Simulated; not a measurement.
# Os: stress in a strained cell

Aim: deform Os (zz strain of -1 %) and compute stress, forces and field gradients with LAPW, PAW and all-electron datasets made for the crystal.

Method: DFT PBE, scalar-relativistic.

## Step 1: Starting point

The structure is cubic, space group Fm-3m (No. 225). Conventional cell: a = 3.890 Å, b = 3.890 Å, c = 3.890 Å, α = 90.00°, β = 90.00°, γ = 90.00°. Os (site symmetry m-3m) has 12 Os at 2.75 Å as nearest neighbours.

Structure file:

```cif
data_structure
_symmetry_space_group_name_H-M 'Fm-3m'
_symmetry_Int_Tables_number 225
_cell_length_a 3.8900
_cell_length_b 3.8900
_cell_length_c 3.8900
_cell_angle_alpha 90.000
_cell_angle_beta 90.000
_cell_angle_gamma 90.000
_cell_volume 58.86
loop_
_atom_site_label
_atom_site_type_symbol
_atom_site_symmetry_multiplicity
_atom_site_Wyckoff_symbol
_atom_site_fract_x
_atom_site_fract_y
_atom_site_fract_z
_atom_site_occupancy
Os1 Os 4 a 0.00000 0.00000 0.00000 1
```

The file gives the conventional cell by its symmetry; the runs use the cell typed in the input.

## Step 2: After the deformation

Space group Fm-3m before, I4/mmm after.

## Step 3: All-electron LAPW

The input, input.yaml:

```yaml
crystal:
  lattice:
    - [0.0, 1.945, 1.92555]
    - [1.945, 0.0, 1.92555]
    - [1.945, 1.945, 0.0]
  atoms:
    - { symbol: Os, position: [0.0, 0.0, 0.0] }
kpoints:
  mp_grid: { grid: [14, 14, 14] }
  band_path:
    path:
      - [0.0, 0.0, 0.0]
      - [0.0, 0.5, 0.5]
      - [0.25, 0.75, 0.5]
      - [0.0, 0.5, 0.0]
      - [0.0, 0.0, 0.0]
      - [0.5, 0.5, 0.0]
      - [0.3775380063, 0.6224619937, 0.0]
      - [-0.3775380063, 0.3775380063, 0.0]
      - [0.0, 0.0, 0.0]
    npoints: 5
scf:
  occupations: { method: fermi_dirac, width: 0.05 }
hamiltonian:
  xc: pbe
  pseudopotentials: { kind: all_electron, lapw: { basis_error: 0.0005 } }
output:
  forces: true
  stress: true
  eigenvalues: true
```

On the command line:

```bash
$ dft run input.yaml --threads 1 --pin off --max-ram 3072MiB --backend cpu --events-out ev --progress --plain --runs-dir out
```

Log (excerpt; [...] marks lines left out):

```text
LAPW: plane waves up to 8.876 Å⁻¹, error target 5.0e-4 eV per atom; small_component_spin mean_spin; Os in spheres of 1.368 Å, 40 of its electrons in bands, Dirac shells []
[...]
Pseudopotentials: kind: all_electron
Pseudopotential: Os, LAPW, valence charge 40, Koelling and Harmon's equation, gaussian nucleus
Functional definition: PBE
[...]
Crystal: 1 atoms, lattice volume = 14.569 Å³
Basis set: ecut = 300.1950599337361 eV, 169 PW (Γ), exchange–correlation at level 2
Bands: 24, of which v1, the nominal top of the filled ones, is band 20 counted from 1 (19 counted from 0)
Symmetry: 16 space group operations
Space group: I4/mmm (ITA 139), of the structure as read, at distance tolerance 2.4e-5 Å
k-points: 244 of 2744
[...]
SCF iter   1: F=—  HF=-469425.919560 eV  |F-HF|=—  |Δ(HF+E_count)|=         —  Δρ=2.48e-2  dr2=3.95e-2  ethr=9.80e-5  ⟨swp⟩=3.0  Hψ=37408  notcnv=0
[...]
the basis was enlarged: its passes take 165.1 KiB over the memory plan, 1 of 1 planned eigensolver slots
[...]
SCF iter   6: F=-469425.766497 eV  HF=-469425.766497 eV  |F-HF|=4.66e-10  |Δ(HF+E_count)|=   3.15e-7  Δρ=2.95e-6  dr2=4.61e-10  ethr=6.37e-10  ⟨swp⟩=3.0  Hψ=17512  notcnv=0
[...]
NSCF: frozen V_eff on 41 k-points
SCF converged after 6 iterations
Free energy (F): -469425.766497 eV
[...]
E sigma→0 (E₀):  -469425.761365 eV
Entropy (-TS):   -0.010265 eV (-10.265 meV/atom)
Fermi energy:    31.067508 eV
[...]
--- Forces (eV/Å), atoms counted from 1 ---
  atom   1  Os    -0.00000000     0.00000000    -0.00000000
[...]
--- Stress (GPa, compression-positive) ---
       -6.751243       0.000000       0.000000
        0.000000      -6.751243       0.000000
        0.000000       0.000000      -4.037379
  P = ⅓ Tr σ = -5.8466 GPa (-58.466 kbar)
--- Band table (eV; the first three rows and the last of 244) ---
  k-point 0: bands = ["-236.2946", "-236.2946", "-236.2937", "-236.2813", "-236.2762", "-55.3150", "-15.8659", "-15.8428", "-15.8403", "-15.8403", "-15.8358", "-15.8358", "-15.8339", "-14.2520", "-14.2520", "-14.2504", "20.6323", "28.2367", "28.2367", "28.3743", "31.0707", "31.2483", [...]
[...]
```

It took 28 s on 1 thread of Arm Neoverse V2, shared host; peak memory 0.51 GiB.

Read from it: pressure -5.85 GPa; no gap.

## Step 4: Frozen-core PAW

The input, input.yaml:

```yaml
crystal:
  lattice:
    - [0.0, 1.945, 1.92555]
    - [1.945, 0.0, 1.92555]
    - [1.945, 1.945, 0.0]
  atoms:
    - { symbol: Os, position: [0.0, 0.0, 0.0] }
kpoints:
  mp_grid: { grid: [14, 14, 14] }
scf:
  occupations: { method: fermi_dirac, width: 0.05 }
hamiltonian:
  xc: pbe
  pseudopotentials: { kind: paw }
output:
  forces: true
  stress: true
  eigenvalues: true
  efg: { contact_densities: true }
  write_density: true
  write_potential: true
  elf: true
  volumetric_format: npy
```

On the command line:

```bash
$ dft run input.yaml --threads 1 --pin off --max-ram 3072MiB --backend cpu --events-out ev --progress --plain --runs-dir out
```

Log (excerpt; [...] marks lines left out):

```text
Os: output.efg is read without spin–orbit coupling, which moves field gradients at and beside such atoms by some per cent and up to a factor of two; PAW files take it under magnetization.noncollinear and magnetization.spin_orbit
[...]
Pseudopotentials: kind: paw
Pseudopotential: Os, paw, valence charge 16, recommended cutoff 420 eV (normal)
[... 1 set-up line as earlier in the session ...]
[...]
Crystal: 1 atoms, lattice volume = 14.569 Å³
Basis set: ecut = 420 eV, 283 PW (Γ), exchange–correlation on 40×40×40 points (8 copies of the dense FFT grid, shifted against one another)
Bands: 12, of which v1, the nominal top of the filled ones, is band 8 counted from 1 (7 counted from 0)
[... 2 set-up lines as earlier in the session ...]
k-points: 244 of 2744
[...]
SCF converged after 6 iterations
Free energy (F): -11384.400269 eV
[...]
E sigma→0 (E₀):  -11384.395139 eV
Entropy (-TS):   -0.010260 eV (-10.260 meV/atom)
Fermi energy:    24.620606 eV
[...]
--- Forces (eV/Å), atoms counted from 1 ---
  atom   1  Os     0.00000000     0.00000000    -0.00000000
[...]
--- Stress (GPa, compression-positive) ---
       -6.763294       0.000000       0.000000
        0.000000      -6.763294       0.000000
        0.000000      -0.000000      -4.046460
  P = ⅓ Tr σ = -5.8577 GPa (-58.577 kbar)
--- PAW observables at the nuclei: V_zz in 10²¹ V/m², potentials from the cell's mean, atoms counted from 1 ---
  atom   1  Os V_zz =    +0.007260   η = 0.0000   by run symmetry: allowed
            electrostatic potential = -15468.497096 V   contact ρ = 10311547.443559 e/Å³
--- Band table (eV; the first three rows and the last of 244) ---
  k-point 0: bands = ["-61.7542", "-20.6957", "-20.6957", "-20.6944", "14.1784", "21.7879", "21.7879", "21.9256", "24.6230", "24.8006", "38.0535", "43.4354"]
[...]
```

It took 4 s on 1 thread of Arm Neoverse V2, shared host; peak memory 0.37 GiB.

In short: pressure -5.86 GPa; no gap.

The fields are shown in the conventional cell of this run's space group, carried over from its grid by interpolation.

Density in a lattice plane of the grid's cell (edges 2.75 and 3.85 Å, at 0.000 of the third edge), which holds Os.

Ten even steps from '0' (0.19 e/Å³) to '9' (7.94 e/Å³):
```
999742100000124799
987531000000013578
554310000000001345
221100000000000112
000000000000000000
000000000000000000
000000000000000000
000000000000000000
000000000000000000
000000000000000000
000000000000000000
000000000000000000
000000000000000000
000000000000000000
000000000000000000
221100000000000112
554310000000001345
987531000000013578
999742100000124799
999752100000125799
```
Columns run along the first of these edges and rows up along the second, over one cell in 18 and 20 even steps from the bottom left corner. Atoms in the plane (fractional): Os at (0.00, 0.00).

ELF in the same plane.

Ten even steps from '0' (0.18) to '9' (0.70):
```
468985322322358986
999974212321247999
998742112321124789
765321123332112356
222112233333221122
111123333333332111
111233333333333211
011223333333332211
000122333333322100
000122333433322100
000122333333322100
011223333333332211
111233333333333211
111123333333332111
222112233333221122
765321123332112356
998742112321124789
999974212321247999
468985322322358986
037996322422369973
```
Columns run along the first of these edges and rows up along the second, over one cell in 18 and 20 even steps from the bottom left corner. Atoms in the plane (fractional): Os at (0.00, 0.00).

Both are smooth fields of the valence electrons: close to the nuclei they are not physical.

## Step 5: All-electron PAW on datasets made for the crystal

Changes to input.yaml since step 4:

```diff
@@ -13,3 +13,3 @@
   xc: pbe
-  pseudopotentials: { kind: paw }
+  pseudopotentials: { kind: all_electron, datasets: crystal }
 output:
@@ -19,5 +19 @@
   efg: { contact_densities: true }
-  write_density: true
-  write_potential: true
-  elf: true
-  volumetric_format: npy
```

On the command line:

```bash
$ dft run input.yaml --threads 1 --pin off --max-ram 3072MiB --backend cpu --events-out ev --progress --plain --runs-dir out
```

Log (excerpt; [...] marks lines left out):

```text
[...]
Os: output.efg is read without spin–orbit coupling, which moves field gradients at and beside such atoms by some per cent and up to a factor of two; PAW files take it under magnetization.noncollinear and magnetization.spin_orbit
[...]
[... 1 set-up line as earlier in the session ...]
Pseudopotential: Os, paw, valence charge 30, recommended cutoff 300 eV (normal), Koelling and Harmon's equation, gaussian nucleus
[... 1 set-up line as earlier in the session ...]
[...]
Crystal: 1 atoms, lattice volume = 14.569 Å³
Basis set: ecut = 300 eV, 169 PW (Γ), exchange–correlation on 32×32×32 points (8 copies of the dense FFT grid, shifted against one another)
Bands: 8, of which v1, the nominal top of the filled ones, is band 4 counted from 1 (3 counted from 0)
[... 2 set-up lines as earlier in the session ...]
k-points: 244 of 2744
[...]
Fermi energy:    31.067512 eV
[...]
  The terms above E_closure are by the made datasets' own strengths, without shells solved beside the bands.
--- Forces (eV/Å), atoms counted from 1 ---
  atom   1  Os     0.00000000     0.00000000     0.00000000
[...]
--- Stress (GPa, compression-positive) ---
       -6.749506       0.000000       0.000000
        0.000000      -6.749506       0.000000
        0.000000       0.000000      -4.035960
  P = ⅓ Tr σ = -5.8450 GPa (-58.450 kbar)
  It holds what live shells' own plane waves past their cutoff add
--- PAW observables at the nuclei: V_zz in 10²¹ V/m², potentials from the cell's mean, atoms counted from 1 ---
  atom   1  Os V_zz =    +0.011924   η = 0.0000   by run symmetry: allowed
            electrostatic potential = -15468.477003 V   contact ρ = 10306059.314372 e/Å³
--- Band table (eV; the first three rows and the last of 244) ---
  k-point 0: bands = ["20.6323", "28.2367", "28.2367", "28.3744", "31.0707", "31.2483", "44.4895"]
[...]
```

Wall time 10 s (1 thread of Arm Neoverse V2, shared host); peak memory 0.48 GiB.

This run gives: pressure -5.84 GPa; no gap.

## Step 6: Stress and forces compared

Stress (GPa, compression positive):

```csv
method,xx,yy,zz,yz,xz,xy
LAPW,-6.75,-6.75,-4.04,0.00,0.00,0.00
PAW,-6.76,-6.76,-4.05,0.00,0.00,0.00
crystal datasets,-6.75,-6.75,-4.04,0.00,0.00,0.00
```

| method | pressure (GPa) | Vzz Os (10²¹ V/m²) | SCF cycles, all passes |
| --- | --- | --- | --- |
| LAPW | -5.85 | – | 6 |
| PAW | -5.86 | 0.01 | 6 |
| crystal datasets | -5.84 | 0.01 | 7 |

## Step 7: What came out

| quantity | value |
| --- | --- |
| pressure | LAPW -5.85, PAW -5.86, crystal datasets -5.84 GPa |
| largest shear or deviatoric stress (LAPW) | 1.81 GPa |

What this shows: The largest part of the stress beyond the pressure is 1.81 GPa in size, in the zz component. No run of the undeformed cell stands beside it, so the pressure holds what the given cell had before the change. PAW: stress within 0.01 GPa of LAPW. Crystal datasets: stress within 0.01 GPa of LAPW. Spin-orbit coupling is left out, though the cell holds Os; in elements this heavy it can shift bands and gaps by tenths of an eV.
